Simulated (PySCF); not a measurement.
# C4H9NO2: NMR shifts, electronic excitations and K edges in gas and solvents

Aim: compute the NMR shifts, electronic excitations and K edges of C4H9NO2 (`CC(C)(C)[N+](=O)[O-]`), and see what a dielectric continuum does where one was used.

The runs use PySCF 2.14.0, with density-fitted response routines of our own; the level of theory stands in each step. All values are computed, except where a source is named. Atoms are numbered from 0 throughout.

**Measured values to compare with.**

Pretsch, Buehlmann, Badertscher, Structure Determination of Organic Compounds, 4th ed. (2009) reports, for a solution: ¹³C shift of C1 against TMS 85.2 ppm; ¹³C shift of C0, C2, C3 against TMS 26.9 ppm; ¹H shift of H7, H8, H9, H10, H11 and 4 more against TMS 1.59 ppm.

The results are compared with them further down.

## Step 1: The molecule as given

16 atoms, charge 0, multiplicity 1; geometry from: GFN2-xTB. The atoms were then displaced at random by about 0.01 Å, so the start is not that level's minimum.

Bonds of the start (Å): C0–C1 1.52, C1–C2 1.52, C1–C3 1.53, C1–N4 1.49, N4–O5 1.21, N4–O6 1.20, C0–H7 1.07, C0–H8 1.09, C0–H9 1.11, C2–H10 1.07, C2–H11 1.11, C2–H12 1.07, C3–H13 1.05, C3–H14 1.12, C3–H15 1.09.

## Step 2: Geometry optimisation at PBE0-D3(BJ)/def2-SVP

The job: settings as JSON, then the geometry in Å.

```
{"job": {"xc": "PBE0", "basis": "def2-SVP", "d3": "d3bj", "grid": 1, "shake": 0.01, "kind": "geom"}, "charge": 0, "multiplicity": 1}
C     -0.805650    -0.664160    -1.076620
C     -0.035390     0.019770     0.039080
C      1.096310     0.859240    -0.531100
C      0.490780    -0.986260     1.060190
N     -0.970840     0.979890     0.697550
O     -1.210740     0.841720     1.877750
O     -1.420070     1.858570     0.013800
H     -0.161200    -1.282920    -1.666000
H     -1.641430    -1.230520    -0.654860
H     -1.246550     0.115510    -1.731180
H      0.718650     1.631050    -1.172960
H      1.682980     1.337500     0.286650
H      1.764940     0.237570    -1.097930
H      1.117420    -1.689370     0.593260
H     -0.381310    -1.551350     1.489750
H      0.983050    -0.478640     1.883350
```

Command:

```console
OMP_NUM_THREADS=1 python probes_run.py task.json out
```

One launch serves the whole session: the jobs run in the order shown.

Standard output:

```text
step   0  E = -362.29515534  max force = 0.049533
step   1  E = -362.30069000  max force = 0.007026
step   2  E = -362.30079558  max force = 0.004207
step   3  E = -362.30082188  max force = 0.003749
step   4  E = -362.30092304  max force = 0.001218
step   5  E = -362.30093065  max force = 0.001214
step   6  E = -362.30094161  max force = 0.000388
optimisation converged
```

Run time: 49 s. Hardware: 1 thread of Intel Xeon Platinum 8559C, shared host; peak memory 0.6 GiB.

Relaxation path:

| step | energy from step 0 (eV) | largest force component (eV/Å) |
| --- | --- | --- |
| 0 | 0.0000 | 2.5471 |
| 1 | -0.1506 | 0.3613 |
| 2 | -0.1535 | 0.2163 |
| 3 | -0.1542 | 0.1928 |
| 4 | -0.1569 | 0.0626 |
| 5 | -0.1572 | 0.0624 |
| 6 | -0.1575 | 0.0200 |

Distances of close pairs at the start and the end, largest changes first:

| bond | before (Å) | after (Å) | change (Å) |
| --- | --- | --- | --- |
| C3–H13 | 1.051 | 1.100 | +0.049 |
| C1–N4 | 1.493 | 1.537 | +0.043 |
| C0–H7 | 1.070 | 1.100 | +0.029 |
| C3–H14 | 1.124 | 1.098 | -0.027 |
| C2–H10 | 1.073 | 1.098 | +0.025 |
| C2–H12 | 1.075 | 1.100 | +0.025 |
| C2–H11 | 1.114 | 1.100 | -0.014 |
| C3–H15 | 1.085 | 1.098 | +0.013 |

The next job starts from the end point, and lists it.

| at the end point | value |
| --- | --- |
| point group (found at 0.08 Å tolerance) | Cs |
| rotational constants (GHz, main isotopes) | 3.409, 2.536, 2.140 |
| dipole moment (D) | 3.64 |

## Step 3: NMR shieldings: PBE0/pcSseg-1 in acetone

The job: settings as JSON, then the geometry in Å.

```
{"job": {"kind": "nmr", "xc": "PBE0", "basis": "pcSseg-1", "solvent": "acetone", "pop": true}, "charge": 0, "multiplicity": 1}
C     -0.806582    -0.900445    -1.160811
C     -0.006146    -0.247145    -0.039761
C      1.136026     0.599307    -0.589581
C      0.477749    -1.261101     0.978664
N     -0.967424     0.732003     0.651968
O     -1.205360     0.571913     1.824517
O     -1.427255     1.612032    -0.038291
H     -0.152626    -1.578544    -1.727833
H     -1.643794    -1.489067    -0.756627
H     -1.206620    -0.139264    -1.843646
H      0.753677     1.366521    -1.275619
H      1.687420     1.094271     0.223885
H      1.837951    -0.047930    -1.135001
H      1.151989    -1.971134     0.477469
H     -0.359446    -1.821376     1.415304
H      1.026234    -0.776541     1.797452
```

Method: GIAO PBE0/pcSseg-1 NMR shielding, non-relativistic, IEF-PCM acetone.

Standard output:

```text
coarse grid: 13160 points
cycle   1  E = -362.2281617370  dE =  1.110e+00  |g| = 1.140e+00  |ddm| = 3.462e+00
cycle   2  E = -361.7877159228  dE =  4.404e-01  |g| = 2.030e+00  |ddm| = 1.613e+00
cycle   3  E = -362.4601658433  dE = -6.724e-01  |g| = 1.151e-01  |ddm| = 1.068e+00
cycle   4  E = -362.4622985367  dE = -2.133e-03  |g| = 6.879e-02  |ddm| = 1.352e-01
cycle   5  E = -362.4633820667  dE = -1.084e-03  |g| = 1.138e-02  |ddm| = 5.925e-02
cycle   6  E = -362.4634051688  dE = -2.310e-05  |g| = 4.392e-03  |ddm| = 1.049e-02
cycle   7  E = -362.4634077391  dE = -2.570e-06  |g| = 2.416e-03  |ddm| = 3.908e-03
final grid: 126592 points
cycle   8  E = -362.5263673164  dE = -1.905e-05  |g| = 1.518e-02  |ddm| = 3.219e-02
cycle   9  E = -362.5262808783  dE =  8.644e-05  |g| = 2.669e-02  |ddm| = 2.725e-02
cycle  10  E = -362.5264088980  dE = -1.280e-04  |g| = 3.958e-03  |ddm| = 1.741e-02
cycle  11  E = -362.5264118627  dE = -2.965e-06  |g| = 8.263e-04  |ddm| = 2.872e-03
cycle  12  E = -362.5264119801  dE = -1.174e-07  |g| = 2.080e-04  |ddm| = 6.105e-04
cycle  13  E = -362.5264119879  dE = -7.794e-09  |g| = 4.757e-05  |ddm| = 1.497e-04
cycle  14  E = -362.5264119884  dE = -4.839e-10  |g| = 1.261e-05  |ddm| = 4.573e-05
converged SCF energy = -362.5264119884

GIAO shielding tensors (ppm)
atom      isotropic    diamagn.    paramagn.     s11        s22        s33       span
  0 C      154.117     246.822     -92.705    133.661    143.832    184.857     51.196
  1 C       98.047     247.523    -149.477     68.798     68.960    156.381     87.582
  2 C      154.185     247.320     -93.135    134.007    143.823    184.725     50.719
  3 C      158.077     247.429     -89.352    146.899    147.949    179.383     32.484
  4 N     -178.053     315.065    -493.119   -315.159   -270.886     51.885    367.044
  5 O     -315.253     399.458    -714.711   -720.016   -420.935    195.191    915.207
  6 O     -284.038     400.589    -684.627   -634.672   -429.601    212.158    846.830
  7 H       29.870      29.498       0.372     26.739     27.635     35.235      8.495
  8 H       29.780      29.462       0.318     25.695     28.013     35.632      9.937
  9 H       29.296      29.708      -0.412     25.358     28.033     34.498      9.140
 10 H       29.273      30.016      -0.743     25.348     27.993     34.477      9.130
 11 H       29.794      29.893      -0.100     25.717     28.004     35.661      9.944
 12 H       29.871      29.893      -0.022     26.714     27.667     35.232      8.518
 13 H       29.996      29.619       0.377     26.249     28.319     35.419      9.170
 14 H       29.521      29.973      -0.452     26.269     27.087     35.205      8.937
 15 H       29.578      30.037      -0.459     26.203     27.257     35.274      9.071
```

It took 17 s on 1 thread of Intel Xeon Platinum 8559C, shared host; peak memory 1 GiB.

Shifts follow as δ = σ(reference) − σ, with reference shieldings (ppm) from runs at the same level and on the same kind of geometry: ¹H TMS 31.24, ¹³C TMS 185.4, ¹⁵N NH3 268.4, ¹⁷O H2O 342.8. The references are single molecules in the same continuum, so shifts against H2O, NH3, PH3, H3PO4 or CFCl3 are not on the usual liquid scales and can be off by tens of ppm. Atoms listed in one row are averaged.

| atoms | environment | σ (ppm) | δ (ppm) | measured |
| --- | --- | --- | --- | --- |
| C1 | fully substituted sp3 carbon bonded to N | 98.0 | 87.4 | 85.2 |
| C0, C2, C3 | methyl carbon | 155.5 | 30.0 | 26.9 |
| H7, H8, H9, H10, H11 and 4 more | hydrogen on a methyl carbon | 29.66 | 1.58 | 1.59 |
| N4 | nitro nitrogen | -178.1 | 446.5 | – |
| O5, O6 | oxygen bonded to N | -299.6 | 642.4 | – |

Measured data from: solution, not stated per compound (mostly CDCl3 or CCl4); Pretsch, Buehlmann, Badertscher, Structure Determination of Organic Compounds, 4th ed. (2009), against TMS.

The run also stored atomic charges by several schemes (e):

| atoms | Mulliken | IAO | Hirshfeld | ESP fit |
| --- | --- | --- | --- | --- |
| C0, C2, C3 | -0.16 | -0.42 | -0.12 | -0.57 |
| C1 | -0.43 | 0.11 | 0.07 | 0.53 |
| N4 | 0.36 | 0.57 | 0.25 | 0.72 |
| O5, O6 | -0.34 | -0.41 | -0.20 | -0.48 |

Mayer bond orders: C0–C1 1.00, C1–C2 1.00, C1–C3 1.03, C1–N4 0.71, N4–O5 1.61, N4–O6 1.58.

## Step 4: Nuclear shieldings: PBE0/pcSseg-1 in benzene

The job, as its differences from that of step 3:

```diff
@@ -1,2 +1,2 @@
-{"job": {"kind": "nmr", "xc": "PBE0", "basis": "pcSseg-1", "solvent": "acetone", "pop": true}, "charge": 0, "multiplicity": 1}
+{"job": {"kind": "nmr", "xc": "PBE0", "basis": "pcSseg-1", "solvent": "benzene", "pop": false}, "charge": 0, "multiplicity": 1}
 C     -0.806582    -0.900445    -1.160811
```

Level: GIAO PBE0/pcSseg-1 NMR shielding, non-relativistic, IEF-PCM benzene.

Standard output:

```text
coarse grid: 13160 points
cycle   1  E = -362.2191398386  dE =  1.119e+00  |g| = 1.149e+00  |ddm| = 3.462e+00
cycle   2  E = -361.7562939809  dE =  4.628e-01  |g| = 2.071e+00  |ddm| = 1.703e+00
cycle   3  E = -362.4552808902  dE = -6.990e-01  |g| = 1.217e-01  |ddm| = 1.136e+00
cycle   4  E = -362.4576217732  dE = -2.341e-03  |g| = 7.440e-02  |ddm| = 1.480e-01
cycle   5  E = -362.4588476650  dE = -1.226e-03  |g| = 1.853e-02  |ddm| = 6.746e-02
cycle   6  E = -362.4588975585  dE = -4.989e-05  |g| = 9.463e-03  |ddm| = 1.705e-02
cycle   7  E = -362.4589131469  dE = -1.559e-05  |g| = 2.331e-03  |ddm| = 7.074e-03
cycle   8  E = -362.4589142057  dE = -1.059e-06  |g| = 3.507e-04  |ddm| = 1.997e-03
final grid: 126592 points
cycle   9  E = -362.5218914064  dE = -2.553e-05  |g| = 1.347e-02  |ddm| = 3.172e-02
cycle  10  E = -362.5218356528  dE =  5.575e-05  |g| = 2.225e-02  |ddm| = 2.392e-02
cycle  11  E = -362.5219259069  dE = -9.025e-05  |g| = 2.104e-03  |ddm| = 1.457e-02
cycle  12  E = -362.5219268182  dE = -9.113e-07  |g| = 2.233e-04  |ddm| = 1.395e-03
cycle  13  E = -362.5219268248  dE = -6.673e-09  |g| = 1.447e-04  |ddm| = 2.871e-04
cycle  14  E = -362.5219268283  dE = -3.424e-09  |g| = 6.788e-05  |ddm| = 1.320e-04
cycle  15  E = -362.5219268290  dE = -7.949e-10  |g| = 1.858e-05  |ddm| = 5.287e-05
converged SCF energy = -362.5219268290

GIAO shielding tensors (ppm)
atom      isotropic    diamagn.    paramagn.     s11        s22        s33       span
  0 C      154.041     246.756     -92.714    134.120    143.545    184.459     50.339
  1 C      100.046     247.464    -147.418     70.749     72.801    156.587     85.838
  2 C      154.097     247.220     -93.123    134.452    143.522    184.316     49.864
  3 C      157.616     247.254     -89.638    146.582    147.346    178.920     32.338
  4 N     -172.311     314.990    -487.301   -294.635   -272.586     50.286    344.921
  5 O     -324.632     398.812    -723.444   -735.249   -429.893    191.247    926.496
  6 O     -293.343     400.072    -693.415   -649.846   -438.868    208.686    858.532
  7 H       30.075      29.701       0.374     26.993     27.870     35.363      8.370
  8 H       29.847      29.525       0.323     25.796     28.061     35.685      9.889
  9 H       29.220      29.621      -0.401     25.279     27.939     34.442      9.163
 10 H       29.196      29.920      -0.724     25.268     27.898     34.423      9.154
 11 H       29.862      29.941      -0.079     25.819     28.052     35.715      9.896
 12 H       30.075      30.086      -0.011     26.966     27.900     35.357      8.391
 13 H       30.190      29.813       0.378     26.521     28.533     35.517      8.997
 14 H       29.493      29.905      -0.412     26.247     27.047     35.185      8.938
 15 H       29.560      29.971      -0.411     26.194     27.225     35.260      9.066
```

Run time: 16 s. Hardware: 1 thread of Intel Xeon Platinum 8559C, shared host; peak memory 1.1 GiB.

Key values: δ C1 84.8, C0 29.6, N4 439.4, O5 647.8, H7 1.53 ppm (means over like atoms).

## Step 5: Shielding tensors: PBE0/pcSseg-1 in chloroform

The job, as its differences from that of step 4:

```diff
@@ -1,2 +1,2 @@
-{"job": {"kind": "nmr", "xc": "PBE0", "basis": "pcSseg-1", "solvent": "benzene", "pop": false}, "charge": 0, "multiplicity": 1}
+{"job": {"kind": "nmr", "xc": "PBE0", "basis": "pcSseg-1", "solvent": "chloroform", "pop": false}, "charge": 0, "multiplicity": 1}
 C     -0.806582    -0.900445    -1.160811
```

Method: GIAO PBE0/pcSseg-1 NMR shielding, non-relativistic, IEF-PCM chloroform.

Standard output:

```text
coarse grid: 13160 points
cycle   1  E = -362.2239845977  dE =  1.114e+00  |g| = 1.144e+00  |ddm| = 3.462e+00
cycle   2  E = -361.7730932936  dE =  4.509e-01  |g| = 2.050e+00  |ddm| = 1.653e+00
cycle   3  E = -362.4578809774  dE = -6.848e-01  |g| = 1.181e-01  |ddm| = 1.099e+00
cycle   4  E = -362.4601071865  dE = -2.226e-03  |g| = 7.121e-02  |ddm| = 1.408e-01
cycle   5  E = -362.4612547242  dE = -1.148e-03  |g| = 1.425e-02  |ddm| = 6.280e-02
cycle   6  E = -362.4612847356  dE = -3.001e-05  |g| = 7.512e-03  |ddm| = 1.343e-02
cycle   7  E = -362.4612939667  dE = -9.231e-06  |g| = 2.466e-03  |ddm| = 5.799e-03
final grid: 126592 points
cycle   8  E = -362.5242558221  dE = -1.809e-05  |g| = 1.550e-02  |ddm| = 3.216e-02
cycle   9  E = -362.5241681502  dE =  8.767e-05  |g| = 2.693e-02  |ddm| = 2.849e-02
cycle  10  E = -362.5242995269  dE = -1.314e-04  |g| = 4.037e-03  |ddm| = 1.807e-02
cycle  11  E = -362.5243025894  dE = -3.063e-06  |g| = 8.945e-04  |ddm| = 2.978e-03
cycle  12  E = -362.5243027280  dE = -1.386e-07  |g| = 2.204e-04  |ddm| = 6.677e-04
cycle  13  E = -362.5243027367  dE = -8.741e-09  |g| = 5.181e-05  |ddm| = 1.635e-04
cycle  14  E = -362.5243027373  dE = -5.779e-10  |g| = 1.320e-05  |ddm| = 5.031e-05
converged SCF energy = -362.5243027373

GIAO shielding tensors (ppm)
atom      isotropic    diamagn.    paramagn.     s11        s22        s33       span
  0 C      154.078     246.788     -92.710    133.878    143.692    184.664     50.786
  1 C       98.988     247.503    -148.515     69.767     70.704    156.493     86.726
  2 C      154.140     247.270     -93.130    134.217    143.676    184.526     50.309
  3 C      157.847     247.343     -89.496    146.743    147.646    179.153     32.410
  4 N     -175.361     315.033    -490.394   -305.494   -271.740     51.150    356.644
  5 O     -319.647     399.159    -718.806   -727.155   -425.150    193.364    920.518
  6 O     -288.571     400.347    -688.917   -642.126   -434.122    210.536    852.662
  7 H       29.971      29.598       0.373     26.864     27.750     35.299      8.435
  8 H       29.811      29.489       0.322     25.742     28.033     35.657      9.915
  9 H       29.254      29.660      -0.405     25.314     27.981     34.468      9.155
 10 H       29.231      29.964      -0.733     25.304     27.941     34.449      9.145
 11 H       29.825      29.913      -0.089     25.764     28.024     35.686      9.922
 12 H       29.972      29.988      -0.017     26.838     27.781     35.295      8.457
 13 H       30.093      29.715       0.377     26.384     28.426     35.469      9.085
 14 H       29.504      29.936      -0.432     26.256     27.063     35.194      8.938
 15 H       29.566      30.001      -0.435     26.196     27.237     35.265      9.069
```

Run time: 15 s. Hardware: 1 thread of Intel Xeon Platinum 8559C, shared host; peak memory 1.1 GiB.

This run: δ C1 86.2, C0 29.8, N4 443.2, O5 645.1, H7 1.56 ppm (means over like atoms).

## Step 6: Shielding tensors: WP04/pcSseg-1 in chloroform

The job, as its differences from that of step 5:

```diff
@@ -1,2 +1,2 @@
-{"job": {"kind": "nmr", "xc": "PBE0", "basis": "pcSseg-1", "solvent": "chloroform", "pop": false}, "charge": 0, "multiplicity": 1}
+{"job": {"kind": "nmr", "xc": "WP04", "basis": "pcSseg-1", "solvent": "chloroform", "pop": false}, "charge": 0, "multiplicity": 1}
 C     -0.806582    -0.900445    -1.160811
```

With the program's defaults for keys left out, this is: GIAO WP04/pcSseg-1 NMR shielding, non-relativistic, IEF-PCM chloroform.

Standard output:

```text
coarse grid: 13160 points
cycle   1  E = -370.6068123607  dE =  1.035e+00  |g| = 1.445e+00  |ddm| = 3.531e+00
cycle   2  E = -369.7746363331  dE =  8.322e-01  |g| = 2.662e+00  |ddm| = 2.196e+00
cycle   3  E = -370.9579898145  dE = -1.183e+00  |g| = 2.676e-01  |ddm| = 1.544e+00
cycle   4  E = -370.9710947538  dE = -1.310e-02  |g| = 1.294e-01  |ddm| = 2.896e-01
cycle   5  E = -370.9744350657  dE = -3.340e-03  |g| = 4.607e-02  |ddm| = 1.099e-01
cycle   6  E = -370.9747594018  dE = -3.243e-04  |g| = 2.178e-02  |ddm| = 3.863e-02
cycle   7  E = -370.9748462006  dE = -8.680e-05  |g| = 4.210e-03  |ddm| = 1.501e-02
cycle   8  E = -370.9748496291  dE = -3.428e-06  |g| = 8.051e-04  |ddm| = 3.353e-03
final grid: 126592 points
cycle   9  E = -371.0670318788  dE = -5.016e-05  |g| = 1.233e-02  |ddm| = 3.793e-02
cycle  10  E = -371.0669703770  dE =  6.150e-05  |g| = 2.191e-02  |ddm| = 2.188e-02
cycle  11  E = -371.0670614804  dE = -9.110e-05  |g| = 3.198e-03  |ddm| = 1.406e-02
cycle  12  E = -371.0670634318  dE = -1.951e-06  |g| = 5.229e-04  |ddm| = 1.917e-03
cycle  13  E = -371.0670634264  dE =  5.471e-09  |g| = 5.650e-04  |ddm| = 6.592e-04
cycle  14  E = -371.0670634852  dE = -5.884e-08  |g| = 8.957e-05  |ddm| = 3.678e-04
cycle  15  E = -371.0670634868  dE = -1.615e-09  |g| = 2.036e-05  |ddm| = 7.225e-05
cycle  16  E = -371.0670634869  dE = -8.617e-11  |g| = 2.258e-06  |ddm| = 1.371e-05
converged SCF energy = -371.0670634869

GIAO shielding tensors (ppm)
atom      isotropic    diamagn.    paramagn.     s11        s22        s33       span
  0 C      141.678     247.972    -106.293    122.425    131.900    170.710     48.285
  1 C       79.193     249.458    -170.265     49.202     49.715    138.661     89.459
  2 C      141.763     248.634    -106.871    122.777    131.898    170.614     47.837
  3 C      145.786     248.462    -102.677    135.291    135.945    166.122     30.830
  4 N     -193.956     318.264    -512.220   -325.178   -287.290     30.601    355.779
  5 O     -346.843     401.679    -748.522   -762.364   -452.307    174.142    936.506
  6 O     -323.347     402.607    -725.954   -695.405   -463.064    188.429    883.835
  7 H       30.246      30.100       0.146     27.415     28.181     35.142      7.727
  8 H       30.078      30.014       0.065     26.341     28.543     35.351      9.009
  9 H       29.553      30.400      -0.846     25.907     28.447     34.307      8.400
 10 H       29.530      30.799      -1.270     25.895     28.406     34.288      8.393
 11 H       30.091      30.757      -0.666     26.362     28.533     35.376      9.013
 12 H       30.247      30.584      -0.337     27.391     28.210     35.139      7.749
 13 H       30.375      30.183       0.192     26.970     28.859     35.295      8.326
 14 H       29.768      30.406      -0.638     26.794     27.601     34.911      8.117
 15 H       29.828      30.709      -0.881     26.742     27.764     34.978      8.236
```

It took 16 s on 1 thread of Intel Xeon Platinum 8559C, shared host; peak memory 1.1 GiB.

This run: δ C1 93.9, C0 30.0, N4 443.6, O5 660.0, H7 1.58 ppm (means over like atoms).

## Step 7: Shielding tensors: wB97X-D/pcSseg-1 in chloroform

The job, as its differences from that of step 6:

```diff
@@ -1,2 +1,2 @@
-{"job": {"kind": "nmr", "xc": "WP04", "basis": "pcSseg-1", "solvent": "chloroform", "pop": false}, "charge": 0, "multiplicity": 1}
+{"job": {"kind": "nmr", "xc": "wB97X-D", "basis": "pcSseg-1", "solvent": "chloroform", "pop": false}, "charge": 0, "multiplicity": 1}
 C     -0.806582    -0.900445    -1.160811
```

With the program's defaults for keys left out, this is: GIAO wB97X-D/pcSseg-1 NMR shielding, non-relativistic, IEF-PCM chloroform.

Standard output:

```text
coarse grid: 13160 points
cycle   1  E = -362.4904685698  dE =  1.316e+00  |g| = 1.195e+00  |ddm| = 3.420e+00
cycle   2  E = -362.2696412466  dE =  2.208e-01  |g| = 1.748e+00  |ddm| = 1.475e+00
cycle   3  E = -362.7485638010  dE = -4.789e-01  |g| = 6.409e-02  |ddm| = 8.580e-01
cycle   4  E = -362.7493327967  dE = -7.690e-04  |g| = 2.941e-02  |ddm| = 6.368e-02
cycle   5  E = -362.7495300423  dE = -1.972e-04  |g| = 6.643e-03  |ddm| = 2.656e-02
cycle   6  E = -362.7495437276  dE = -1.369e-05  |g| = 1.965e-03  |ddm| = 7.410e-03
cycle   7  E = -362.7495450599  dE = -1.332e-06  |g| = 9.614e-04  |ddm| = 3.320e-03
final grid: 126592 points
cycle   8  E = -362.8133715327  dE = -2.450e-04  |g| = 4.716e-03  |ddm| = 4.418e-02
cycle   9  E = -362.8133737022  dE = -2.169e-06  |g| = 4.772e-03  |ddm| = 9.021e-03
cycle  10  E = -362.8133774209  dE = -3.719e-06  |g| = 1.183e-03  |ddm| = 2.993e-03
cycle  11  E = -362.8133776395  dE = -2.187e-07  |g| = 5.367e-04  |ddm| = 1.095e-03
cycle  12  E = -362.8133776882  dE = -4.862e-08  |g| = 2.163e-04  |ddm| = 4.715e-04
cycle  13  E = -362.8133776962  dE = -8.045e-09  |g| = 4.177e-05  |ddm| = 1.576e-04
cycle  14  E = -362.8133776967  dE = -4.655e-10  |g| = 7.666e-06  |ddm| = 6.159e-05
converged SCF energy = -362.8133776967

GIAO shielding tensors (ppm)
atom      isotropic    diamagn.    paramagn.     s11        s22        s33       span
  0 C      154.193     246.852     -92.659    134.489    143.798    184.294     49.805
  1 C       98.421     247.482    -149.061     68.392     69.361    157.510     89.118
  2 C      154.247     247.350     -93.103    134.811    143.776    184.155     49.344
  3 C      157.691     247.320     -89.630    146.876    147.488    178.707     31.831
  4 N     -182.705     315.658    -498.363   -318.181   -282.089     52.154    370.335
  5 O     -321.585     399.874    -721.459   -729.591   -430.407    195.242    924.833
  6 O     -291.245     401.078    -692.323   -645.759   -438.905    210.929    856.688
  7 H       30.084      29.753       0.331     26.977     27.866     35.411      8.435
  8 H       29.940      29.630       0.310     25.853     28.186     35.782      9.929
  9 H       29.358      29.847      -0.489     25.404     28.103     34.567      9.163
 10 H       29.334      30.167      -0.833     25.393     28.060     34.548      9.155
 11 H       29.953      30.094      -0.141     25.873     28.176     35.809      9.935
 12 H       30.086      30.157      -0.071     26.953     27.897     35.408      8.455
 13 H       30.207      29.869       0.338     26.505     28.552     35.563      9.058
 14 H       29.603      30.060      -0.457     26.359     27.177     35.273      8.914
 15 H       29.665      30.150      -0.485     26.299     27.350     35.345      9.046
```

Run time: 20 s. Hardware: 1 thread of Intel Xeon Platinum 8559C, shared host; peak memory 1.1 GiB.

This run: δ C1 86.9, C0 29.9, N4 448.9, O5 646.0, H7 1.56 ppm (means over like atoms).

(Part 1 of 2 ends here.)
